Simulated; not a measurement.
# CH3ClTe: a spread of methods and bases

How do the results and run time of CH3ClTe respond when the settings are drawn wide?

Program: an electronic-structure code, Gaussian basis. Level of theory: the settings change from run to run. These are calculated values, not measurements.

**1. The geometry**

The geometry comes from an earlier relaxation with PBE0-D4 in a triple-zeta def2 set; it is a stationary point. Te takes a core potential in def2 sets; no spin-orbit term is included.

SMILES `ClC[TeH]`, 6 atoms, charge 0, spin multiplicity 1.

Atoms are counted from 1 here; the program's logs count them from 0.

Bond lengths: Cl1–C2 1.766 Å, C2–Te3 2.155 Å, C2–H4 1.086 Å, C2–H5 1.086 Å, Te3–H6 1.661 Å. Angles: Cl1–C2–Te3 109.0°, Cl1–C2–H4 108.4°, Cl1–C2–H5 108.4°, Te3–C2–H4 109.8°, Te3–C2–H5 109.9°, H4–C2–H5 111.3°, C2–Te3–H6 92.5°.

**2. B3LYP5/def2-SVP**

Options: atoms shaken by 0.03 Å, density fitting with def2-universal-jkfit.

The input, in.yaml:

```yaml
crystal:
  periodic: [false, false, false]
  atoms:
    - {symbol: Cl, position_ang: [-1.913284, 0.019068, -0.958043]}
    - {symbol: C, position_ang: [-0.256450, -0.109239, -0.495270]}
    - {symbol: Te, position_ang: [0.029833, 0.431520, 1.557125]}
    - {symbol: H, position_ang: [0.072436, -1.102243, -0.630346]}
    - {symbol: H, position_ang: [0.304841, 0.571017, -1.131657]}
    - {symbol: H, position_ang: [1.694359, 0.176577, 1.504975]}
basis:
  gaussian: {orbitals: def2-SVP, fitting: {mean_field: def2-universal-jkfit}}
hamiltonian: {xc: {name: B3LYP5}}
output: {forces: true}
```

Started as:

```bash
$ dft run in.yaml --threads 2 --pin off --events-out ev --progress --plain --max-ram 4352MiB
```

What it wrote, cut to the lines that bear on the results:

```text
Functional definition: B3LYP5
  name "B3LYP5"
  cite "Stephens, Devlin, Chabalowski & Frisch, J. Phys. Chem. 98, 11623 (1994) doi:10.1021/j100096a001"
  cite "Becke, Phys. Rev. A 38, 3098 (1988) doi:10.1103/PhysRevA.38.3098"
  cite "Lee, Yang & Parr, Phys. Rev. B 37, 785 (1988) doi:10.1103/PhysRevB.37.785"
  cite "Vosko, Wilk & Nusair, Can. J. Phys. 58, 1200 (1980) doi:10.1139/p80-159"
[...]
475 factors; integrals over basis functions are off by at most 3.8e-1 eV
[...]
mean field -20893.95866171 eV, -767.8388183842 hartree, gradient 8.6e-5 eV, S^2 0.000000; 0 other end points of the search recorded, 0 dependent functions left out
[...]
reference -20893.95887537 eV, -767.8388262359 hartree; 25, 25 occupied and 48, 48 virtual orbitals, 475 factors
Total energy: -20893.95887537 eV, -767.8388262359 hartree
Atom 0 at    -1.913284     0.019068    -0.958043 Å, force    -1.572649     0.044011    -0.305778 eV/Å
Atom 1 at    -0.256450    -0.109239    -0.495270 Å, force     0.666914     1.078814    -0.174184 eV/Å
Atom 2 at     0.029833     0.431520     1.557125 Å, force     0.174144     0.245434     0.897879 eV/Å
Atom 3 at     0.072436    -1.102243    -0.630346 Å, force     0.513271    -1.495592    -0.261223 eV/Å
Atom 4 at     0.304841     0.571017    -1.131657 Å, force     0.349354     0.123037    -0.114688 eV/Å
Atom 5 at     1.694359     0.176577     1.504975 Å, force    -0.131034     0.004297    -0.042007 eV/Å
Dipole moment:     0.281491    -0.066844    -0.087449 e Å
```

Run time: 0.95 s. Hardware: 2 threads of Arm Neoverse V1, shared host.

Largest force 1.603 eV/Å, dipole 1.45 D.

**3. RPA/def2-mTZVPP**

This run has charge +1, multiplicity 2, atoms shaken by 0.08 Å.

The input, in.yaml:

```yaml
crystal:
  periodic: [false, false, false]
  atoms:
    - {symbol: Cl, position_ang: [-1.898589, 0.015514, -0.832762]}
    - {symbol: C, position_ang: [-0.126211, -0.026877, -0.531194]}
    - {symbol: Te, position_ang: [0.129110, 0.416035, 1.646816]}
    - {symbol: H, position_ang: [0.187174, -1.146195, -0.651632]}
    - {symbol: H, position_ang: [0.315436, 0.580523, -1.081652]}
    - {symbol: H, position_ang: [1.831574, 0.102072, 1.547113]}
basis:
  gaussian: {orbitals: def2-mTZVPP}
total_charge: 1
magnetization: {spin_polarized: true, initial_magnetization: 1}
hamiltonian: {xc: {name: PBE0}}
correlation: {method: rpa}
```

The command is unchanged.

What it wrote, cut to the lines that bear on the results:

```text
Functional definition: PBE0
  name "PBE0"
  cite "Adamo & Barone, J. Chem. Phys. 110, 6158 (1999) doi:10.1063/1.478522"
  cite "Perdew, Burke & Ernzerhof, Phys. Rev. Lett. 77, 3865 (1996) doi:10.1103/PhysRevLett.77.3865"
  parent pbe
[...]
976 factors; integrals over basis functions are off by at most 9.3e-4 eV
[...]
mean field -20887.44210592 eV, -767.5993393759 hartree, gradient 6.1e-6 eV, S^2 0.755741; 1 other end points of the search recorded, 0 dependent functions left out
10 core orbitals not correlated: weight in the atoms' cores, before any rotation towards them, 1.000 or more for the frozen orbitals, at most 0.000 for the correlated occupied ones
reference -20837.80693645 eV, -765.7752805418 hartree; 15, 14 occupied and 72, 73 virtual orbitals, 976 factors
Total energy: -20855.99477894 eV, -766.4436714252 hartree
```

Wall time 6 s (2 threads of Arm Neoverse V1, shared host).

⟨S²⟩ 0.756.

**4. BHLYP/def2-mTZVP**

Set apart from the defaults: coordinates scaled by 0.96, D3(BJ) with three-body dispersion.

The input, in.yaml:

```yaml
crystal:
  periodic: [false, false, false]
  atoms:
    - {symbol: Cl, position_ang: [-1.855535, 0.018668, -0.849453]}
    - {symbol: C, position_ang: [-0.209194, -0.106687, -0.465114]}
    - {symbol: Te, position_ang: [0.059773, 0.412914, 1.518817]}
    - {symbol: H, position_ang: [0.090030, -1.093654, -0.616015]}
    - {symbol: H, position_ang: [0.322567, 0.547713, -1.077800]}
    - {symbol: H, position_ang: [1.632678, 0.159701, 1.445214]}
basis:
  gaussian: {orbitals: def2-mTZVP}
hamiltonian: {xc: {name: BHLYP}, dispersion: d3bjatm}
output: {forces: true}
```

Same command.

What it wrote, cut to the lines that bear on the results:

```text
Functional definition: BHLYP
  name "BHLYP"
  cite "Becke, J. Chem. Phys. 98, 1372 (1993) doi:10.1063/1.464304"
  cite "Becke, Phys. Rev. A 38, 3098 (1988) doi:10.1103/PhysRevA.38.3098"
  cite "Lee, Yang & Parr, Phys. Rev. B 37, 785 (1988) doi:10.1103/PhysRevB.37.785"
[...]
885 factors; integrals over basis functions are off by at most 1.1e-3 eV
[...]
mean field -20899.15169793 eV, -768.0296589453 hartree, gradient 3.4e-5 eV, S^2 0.000000; 0 other end points of the search recorded, 0 dependent functions left out
[...]
reference -20899.15185860 eV, -768.0296648498 hartree; 25, 25 occupied and 61, 61 virtual orbitals, 885 factors
Total energy: -20899.38982395 eV, -768.0384099151 hartree
Atom 0 at    -1.855535     0.018668    -0.849453 Å, force    -2.701436     0.170353    -0.757907 eV/Å
Atom 1 at    -0.209194    -0.106687    -0.465114 Å, force     0.945287    -0.088313     0.162078 eV/Å
Atom 2 at     0.059773     0.412914     1.518817 Å, force    -0.895547     0.604778     1.674975 eV/Å
Atom 3 at     0.090030    -1.093654    -0.616015 Å, force     0.532923    -1.219722    -0.266477 eV/Å
Atom 4 at     0.322567     0.547713    -1.077800 Å, force     0.808986     0.725441    -0.813595 eV/Å
Atom 5 at     1.632678     0.159701     1.445214 Å, force     1.309788    -0.192537     0.000926 eV/Å
Dipole moment:     0.336842    -0.073011    -0.088663 e Å
```

It took 1.9 s on 2 threads of Arm Neoverse V1, shared host.

Largest force 2.811 eV/Å, dipole 1.71 D.

**5. r2SCAN0/def2-mTZVPP**

Options: D4 dispersion, high accuracy.

The input, in.yaml:

```yaml
crystal:
  periodic: [false, false, false]
  atoms:
    - {symbol: Cl, position_ang: [-1.932849, 0.019446, -0.884847]}
    - {symbol: C, position_ang: [-0.217911, -0.111132, -0.484493]}
    - {symbol: Te, position_ang: [0.062263, 0.430119, 1.582101]}
    - {symbol: H, position_ang: [0.093782, -1.139223, -0.641683]}
    - {symbol: H, position_ang: [0.336007, 0.570534, -1.122709]}
    - {symbol: H, position_ang: [1.700707, 0.166355, 1.505431]}
basis:
  gaussian: {orbitals: def2-mTZVPP}
hamiltonian: {xc: {name: r2SCAN0}, dispersion: d4}
accuracy: high
```

Launched as before.

What it wrote, cut to the lines that bear on the results:

```text
Functional definition: r2SCAN0
  name "r2SCAN0"
  cite "Bursch, Neugebauer, Ehlert & Grimme, J. Chem. Phys. 156, 134105 (2022) doi:10.1063/5.0086040"
  cite "Furness, Kaplan, Ning, Perdew & Sun, J. Phys. Chem. Lett. 11, 8208 (2020) doi:10.1021/acs.jpclett.0c02405"
  cite "Furness, Kaplan, Ning, Perdew & Sun, J. Phys. Chem. Lett. 11, 9248 (2020) doi:10.1021/acs.jpclett.0c03077"
  parent r2scan
[...]
2042 factors; integrals over basis functions are off by at most 4.1e-9 eV
[...]
mean field -20902.32152529 eV, -768.1461479521 hartree, gradient 1.1e-8 eV, S^2 0.000000; 0 other end points of the search recorded, 0 dependent functions left out
reference -20902.32152586 eV, -768.1461479730 hartree; 25, 25 occupied and 72, 72 virtual orbitals, 2042 factors
Total energy: -20902.35807150 eV, -768.1474910004 hartree
```

Wall time 8.5 s (2 threads of Arm Neoverse V1, shared host); peak memory 0.42 GiB.

**6. r2SCAN50/def2-mTZVPP**

This run has D3(BJ) dispersion, high accuracy.

Changes to in.yaml since step 5:

```diff
@@ -11,3 +11,4 @@
   gaussian: {orbitals: def2-mTZVPP}
-hamiltonian: {xc: {name: r2SCAN0}, dispersion: d4}
+hamiltonian: {xc: {name: r2SCAN50}, dispersion: d3bj}
 accuracy: high
+output: {forces: true}
```

The command is unchanged.

What it wrote, cut to the lines that bear on the results:

```text
Warning: the engine holds no damping parameters fitted to this dispersion correction and functional, so the run takes those fitted to r2scan50 beside the three-body term, which d3bj leaves out (hamiltonian.dispersion, under Limitations)
Functional definition: r2SCAN50
  name "r2SCAN50"
  cite "Bursch, Neugebauer, Ehlert & Grimme, J. Chem. Phys. 156, 134105 (2022) doi:10.1063/5.0086040"
  cite "Furness, Kaplan, Ning, Perdew & Sun, J. Phys. Chem. Lett. 11, 8208 (2020) doi:10.1021/acs.jpclett.0c02405"
  cite "Furness, Kaplan, Ning, Perdew & Sun, J. Phys. Chem. Lett. 11, 9248 (2020) doi:10.1021/acs.jpclett.0c03077"
  parent r2scan
[...]
2042 factors; integrals over basis functions are off by at most 4.1e-9 eV
[...]
mean field -20901.41444605 eV, -768.1128134049 hartree, gradient 5.2e-8 eV, S^2 0.000000; 0 other end points of the search recorded, 0 dependent functions left out
[...]
reference -20901.41444648 eV, -768.1128134206 hartree; 25, 25 occupied and 72, 72 virtual orbitals, 2042 factors
Total energy: -20901.46562154 eV, -768.1146940695 hartree
Atom 0 at    -1.932849     0.019446    -0.884847 Å, force     0.030885    -0.006460    -0.008010 eV/Å
Atom 1 at    -0.217911    -0.111132    -0.484493 Å, force     0.278799    -0.050769    -0.039438 eV/Å
Atom 2 at     0.062263     0.430119     1.582101 Å, force     0.252023    -0.083416    -0.162664 eV/Å
Atom 3 at     0.093782    -1.139223    -0.641683 Å, force    -0.107518     0.296899     0.031009 eV/Å
Atom 4 at     0.336007     0.570534    -1.122709 Å, force    -0.177465    -0.199871     0.171095 eV/Å
Atom 5 at     1.700707     0.166355     1.505431 Å, force    -0.276725     0.043616     0.008008 eV/Å
Dipole moment:     0.361455    -0.069760    -0.064470 e Å
```

Run time: 11 s. Hardware: 2 threads of Arm Neoverse V1, shared host; peak memory 0.39 GiB.

Largest force 0.317 eV/Å, dipole 1.80 D.

**7. B2PLYP/x2c-TZVPPall**

Options: atoms shaken by 0.15 Å.

The input, in.yaml:

```yaml
crystal:
  periodic: [false, false, false]
  atoms:
    - {symbol: Cl, position_ang: [-2.087160, 0.190878, -0.725867]}
    - {symbol: C, position_ang: [-0.205764, 0.042358, -0.728195]}
    - {symbol: Te, position_ang: [0.141900, 0.551288, 1.503255]}
    - {symbol: H, position_ang: [0.403482, -1.387320, -0.664039]}
    - {symbol: H, position_ang: [0.135986, 0.692930, -1.064917]}
    - {symbol: H, position_ang: [1.719911, 0.073307, 1.222857]}
basis:
  gaussian: {orbitals: x2c-TZVPPall}
hamiltonian: {xc: {name: B2PLYP}}
```

The command is unchanged.

What it wrote, cut to the lines that bear on the results:

```text
Functional definition: B2PLYP
  name "B2PLYP"
  cite "Grimme, J. Chem. Phys. 124, 034108 (2006) doi:10.1063/1.2148954"
  cite "Becke, Phys. Rev. A 38, 3098 (1988) doi:10.1103/PhysRevA.38.3098"
  cite "Lee, Yang & Parr, Phys. Rev. B 37, 785 (1988) doi:10.1103/PhysRevB.37.785"
[...]
1269 factors; integrals over basis functions are off by at most 9.1e-4 eV
[...]
mean field -198486.67446903 eV, -7294.2507476368 hartree, gradient 2.8e-6 eV, S^2 0.000000; 0 other end points of the search recorded, 0 dependent functions left out
24 core orbitals not correlated: weight in the atoms' cores, before any rotation towards them, 1.000 or more for the frozen orbitals, at most 0.000 for the correlated occupied ones
reference -198486.67461972 eV, -7294.2507531746 hartree; 15, 15 occupied and 136, 136 virtual orbitals, 1269 factors
second order -28.07592461 eV of doubles, -0.00000000 eV of singles
Total energy: -198494.25511937 eV, -7294.5293313983 hartree
Relativity: scalar
```

It took 7.5 s on 2 threads of Arm Neoverse V1, shared host; peak memory 0.43 GiB.

**8. r2SCANh/STO-3G**

This run has multiplicity 3.

The input, in.yaml:

```yaml
crystal:
  periodic: [false, false, false]
  atoms:
    - {symbol: Cl, position_ang: [-1.932849, 0.019446, -0.884847]}
    - {symbol: C, position_ang: [-0.217911, -0.111132, -0.484493]}
    - {symbol: Te, position_ang: [0.062263, 0.430119, 1.582101]}
    - {symbol: H, position_ang: [0.093782, -1.139223, -0.641683]}
    - {symbol: H, position_ang: [0.336007, 0.570534, -1.122709]}
    - {symbol: H, position_ang: [1.700707, 0.166355, 1.505431]}
basis:
  gaussian: {orbitals: STO-3G}
magnetization: {spin_polarized: true, initial_magnetization: 2}
hamiltonian: {xc: {name: r2SCANh}}
output: {forces: true}
```

The command is unchanged.

What it wrote, cut to the lines that bear on the results:

```text
Functional definition: r2SCANh
  name "r2SCANh"
  cite "Bursch, Neugebauer, Ehlert & Grimme, J. Chem. Phys. 156, 134105 (2022) doi:10.1063/5.0086040"
  cite "Furness, Kaplan, Ning, Perdew & Sun, J. Phys. Chem. Lett. 11, 8208 (2020) doi:10.1021/acs.jpclett.0c02405"
  cite "Furness, Kaplan, Ning, Perdew & Sun, J. Phys. Chem. Lett. 11, 9248 (2020) doi:10.1021/acs.jpclett.0c03077"
  parent r2scan
[...]
498 factors; integrals over basis functions are off by at most 2.5e-5 eV
[...]
mean field -191673.59628604 eV, -7043.8747424821 hartree, gradient 1.4e-5 eV, S^2 2.005005; 0 other end points of the search recorded, 0 dependent functions left out
[...]
reference -191673.59629100 eV, -7043.8747426644 hartree; 40, 38 occupied and 4, 6 virtual orbitals, 498 factors
Total energy: -191673.59629100 eV, -7043.8747426644 hartree
Atom 0 at    -1.932849     0.019446    -0.884847 Å, force    -1.807611     0.094284    -0.573882 eV/Å
Atom 1 at    -0.217911    -0.111132    -0.484493 Å, force     1.917978    -1.266867    -3.504733 eV/Å
Atom 2 at     0.062263     0.430119     1.582101 Å, force    -1.665812     2.260026     7.135617 eV/Å
Atom 3 at     0.093782    -1.139223    -0.641683 Å, force     0.270763    -0.498099    -0.516552 eV/Å
Atom 4 at     0.336007     0.570534    -1.122709 Å, force     0.353028     0.075025    -0.673373 eV/Å
Atom 5 at     1.700707     0.166355     1.505431 Å, force     0.931654    -0.664369    -1.867078 eV/Å
Dipole moment:     0.662020    -0.035468     0.212034 e Å
```

Run time: 3.3 s. Hardware: 2 threads of Arm Neoverse V1, shared host.

Largest force 7.668 eV/Å, dipole 3.34 D, ⟨S²⟩ 2.005.

**9. LC-wPBE/x2c-TZVPPall**

Set apart from the defaults: atoms shaken by 0.15 Å.

The input, in.yaml:

```yaml
crystal:
  periodic: [false, false, false]
  atoms:
    - {symbol: Cl, position_ang: [-1.733272, 0.135152, -0.822460]}
    - {symbol: C, position_ang: [-0.024807, -0.087172, -0.565724]}
    - {symbol: Te, position_ang: [0.143668, 0.431162, 1.686346]}
    - {symbol: H, position_ang: [-0.133242, -1.177103, -0.687060]}
    - {symbol: H, position_ang: [0.366953, 0.673173, -1.064764]}
    - {symbol: H, position_ang: [1.715999, -0.063698, 1.691054]}
basis:
  gaussian: {orbitals: x2c-TZVPPall}
hamiltonian: {xc: {name: LC-wPBE}}
output: {forces: true}
```

Same command.

What it wrote, cut to the lines that bear on the results:

```text
Functional definition: LC-wPBE
  name "LC-wPBE"
  cite "Vydrov & Scuseria, J. Chem. Phys. 125, 234109 (2006) doi:10.1063/1.2409292"
  cite "Heyd & Scuseria, J. Chem. Phys. 120, 7274 (2004) doi:10.1063/1.1668634"
  cite "Ernzerhof & Perdew, J. Chem. Phys. 109, 3313 (1998) doi:10.1063/1.476928"
  cite "Perdew, Burke & Ernzerhof, Phys. Rev. Lett. 77, 3865 (1996) doi:10.1103/PhysRevLett.77.3865"
  parent pbe
[...]
1155 factors; their error is unknown
276 factors; integrals over basis functions are off by at most 2.8e-5 eV
[...]
mean field -198501.95661256 eV, -7294.8123560527 hartree, gradient 6.0e-5 eV, S^2 0.000000; 0 other end points of the search recorded, 0 dependent functions left out
[...]
reference -198501.95661256 eV, -7294.8123560529 hartree; 39, 39 occupied and 136, 136 virtual orbitals, 1155 factors
Total energy: -198501.95661256 eV, -7294.8123560529 hartree
Relativity: scalar
Atom 0 at    -1.733272     0.135152    -0.822460 Å, force    -1.932028     0.834364    -0.379002 eV/Å
Atom 1 at    -0.024807    -0.087172    -0.565724 Å, force    -3.648844    -3.098176     5.084372 eV/Å
Atom 2 at     0.143668     0.431162     1.686346 Å, force     0.349080    -0.644167    -1.978987 eV/Å
Atom 3 at    -0.133242    -1.177103    -0.687060 Å, force     2.330531     0.623982    -0.340507 eV/Å
Atom 4 at     0.366953     0.673173    -1.064764 Å, force     2.847909     2.221131    -2.595102 eV/Å
Atom 5 at     1.715999    -0.063698     1.691054 Å, force     0.053351     0.062867     0.209226 eV/Å
Dipole moment:     0.299433    -0.077867    -0.044065 e Å
```

Wall time 4.2 s (2 threads of Arm Neoverse V1, shared host).

Largest force 6.983 eV/Å, dipole 1.50 D.

**10. The runs in one table**

| level | charge | multiplicity | geometry | functions | energy (eV) | time |
| --- | --- | --- | --- | --- | --- | --- |
| B3LYP5/def2-SVP | 0 | 1 | shaken | 73 | -20893.959 | 0.95 s |
| RPA/def2-mTZVPP | 1 | 2 | shaken | 97 | -20855.995 | 6 s |
| BHLYP/def2-mTZVP | 0 | 1 | scaled | 86 | -20899.390 | 1.9 s |
| r2SCAN0/def2-mTZVPP | 0 | 1 | relaxed | 97 | -20902.358 | 8.5 s |
| r2SCAN50/def2-mTZVPP | 0 | 1 | relaxed | 97 | -20901.466 | 11 s |
| B2PLYP/x2c-TZVPPall | 0 | 1 | shaken | 175 | -198494.255 | 7.5 s |
| r2SCANh/STO-3G | 0 | 3 | relaxed | 44 | -191673.596 | 3.3 s |
| LC-wPBE/x2c-TZVPPall | 0 | 1 | shaken | 175 | -198501.957 | 4.2 s |

**11. Summary of results**

| quantity | value |
| --- | --- |
| runs | 8 |
| quickest | B3LYP5/def2-SVP, 0.95 s |
| slowest | r2SCAN50/def2-mTZVPP, 11 s |
| spread of total energies, same state and geometry | 0.9 eV |

**Reading.** r2SCAN50/def2-mTZVPP took 12 times as long as B3LYP5/def2-SVP. The jobs differ in tasks and options as well as level. 
